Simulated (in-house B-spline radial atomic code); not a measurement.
# Mn⁺: ionisation energy by several methods

Aim: the ionisation energy of Mn⁺ by several methods, each as the difference of two self-consistent energies (Mn⁺ and the next ion, [Ar] 3d5).

Method: non-relativistic, several functionals, spin-polarised; spherical all-electron atom at the radial basis limit. Code: in-house B-spline radial atomic code version 1.

## 1. The atom as given

```
element       : manganese (Z = 25)
charge        : +1
electrons     : 24
configuration : [Ar] 3d5 4s1
nucleus       : point
```

Outer shells as boxes (Hund's rule):

[Ar] 3d5 4s1
```
[Ar] core
3d [↑ ][↑ ][↑ ][↑ ][↑ ]
4s [↑ ]
```

Where spins are not typed, each open shell is filled with up spins first.

## 2. BLYP, a GGA

Settings, as recorded:

```ini
Z = 25
electrons = 24.0
configuration = [Ar] 3d5 4s1
hamiltonian = nr
method = b88,lyp
spin_polarised = True
```

## 3. LDA (VWN5)

Settings, as recorded:

```ini
Z = 25
electrons = 24.0
configuration = [Ar] 3d5 4s1
hamiltonian = nr
method = lda,vwn
spin_polarised = True
```

## 4. LC-ωPBE, a range-separated hybrid

Settings, as recorded:

```ini
Z = 25
electrons = 24.0
configuration = [Ar] 3d5 4s1
hamiltonian = nr
method = lc_wpbe
spin_polarised = True
```

## 5. r2SCAN0, a global hybrid

Settings, as recorded:

```ini
Z = 25
electrons = 24.0
configuration = [Ar] 3d5 4s1
hamiltonian = nr
method = r2scan0
spin_polarised = True
```

## 6. HSE06, a range-separated hybrid

Settings, as recorded:

```ini
Z = 25
electrons = 24.0
configuration = [Ar] 3d5 4s1
hamiltonian = nr
method = hse06
spin_polarised = True
```

## 7. LDA (PW92)

Settings, as recorded:

```ini
Z = 25
electrons = 24.0
configuration = [Ar] 3d5 4s1
hamiltonian = nr
method = lda,pw
spin_polarised = True
```

## 8. fractional-occupation HF

Settings, as recorded:

```ini
Z = 25
electrons = 24.0
configuration = [Ar] 3d5 4s1
hamiltonian = nr
method = hf,
spin_polarised = True
```

## 9. revTPSS, a meta-GGA

Settings, as recorded:

```ini
Z = 25
electrons = 24.0
configuration = [Ar] 3d5 4s1
hamiltonian = nr
method = revtpss,revtpss
spin_polarised = True
```

## 10. exchange-only LDA

Settings, as recorded:

```ini
Z = 25
electrons = 24.0
configuration = [Ar] 3d5 4s1
hamiltonian = nr
method = lda,
spin_polarised = True
```

## 11. BP86, a GGA

Settings, as recorded:

```ini
Z = 25
electrons = 24.0
configuration = [Ar] 3d5 4s1
hamiltonian = nr
method = b88,p86
spin_polarised = True
```

The tabulated ionisation energy is 15.64 ± 7e-05 eV (measured; NIST Atomic Spectra Database). What does each method give, and which comes nearest?

As calculated:

| method | rung | total energy (hartree) | ΔSCF (eV) | −ε highest (eV) | ΔSCF less tabulated (eV) |
| --- | --- | --- | --- | --- | --- |
| LDA (VWN5) | LDA | -1148.3689 | 16.324 | 12.695 (4s up) | +0.684 |
| LDA (PW92) | LDA | -1148.3588 | 16.323 | 12.695 (4s up) | +0.683 |
| exchange-only LDA | LDA | -1146.3628 | 15.744 | 12.125 (4s up) | +0.104 |
| BLYP | GGA | -1150.7775 | 16.005 | 12.306 (4s up) | +0.365 |
| BP86 | GGA | -1150.8864 | 16.173 | 12.628 (4s up) | +0.533 |
| revTPSS | meta-GGA | -1150.4096 | 15.775 | 12.358 (4s up) | +0.135 |
| r2SCAN0 | global hybrid | -1150.7086 | 15.728 | 13.361 (4s up) | +0.088 |
| LC-ωPBE | range-separated hybrid | -1150.5437 | 15.571 | 15.407 (4s up) | -0.069 |
| HSE06 | range-separated hybrid | -1150.5476 | 15.851 | 12.805 (4s up) | +0.211 |
| fractional-occupation HF | Hartree-Fock | -1149.6504 | 14.687 | 14.803 (4s up) | -0.953 |

The tabulated ionisation energy is 15.64 ± 7e-05 eV (measured; NIST Atomic Spectra Database). LC-ωPBE comes nearest (-0.069 eV) and fractional-occupation HF is farthest (-0.953 eV, 6.1 %). Mean absolute error by rung (exchange-only levels left out): LDA 0.68 eV, GGA 0.45 eV, meta-GGA 0.13 eV, global hybrid 0.09 eV, range-separated hybrid 0.14 eV. These runs lack relativity altogether, which can outweigh the gaps between the methods, so the nearest may be so by luck. For the semilocal functionals minus the highest level recovers only 77 to 78 % of their own ΔSCF value, a mark of self-interaction.

**Sources of the measured values.**

From NIST Atomic Spectra Database: ionisation energy of Mn⁺ 15.64 eV.

Time and hardware: 10 timed runs behind this took 0.14 to 0.95 s of wall time each (median 0.29 s), on one thread (processor not recorded).
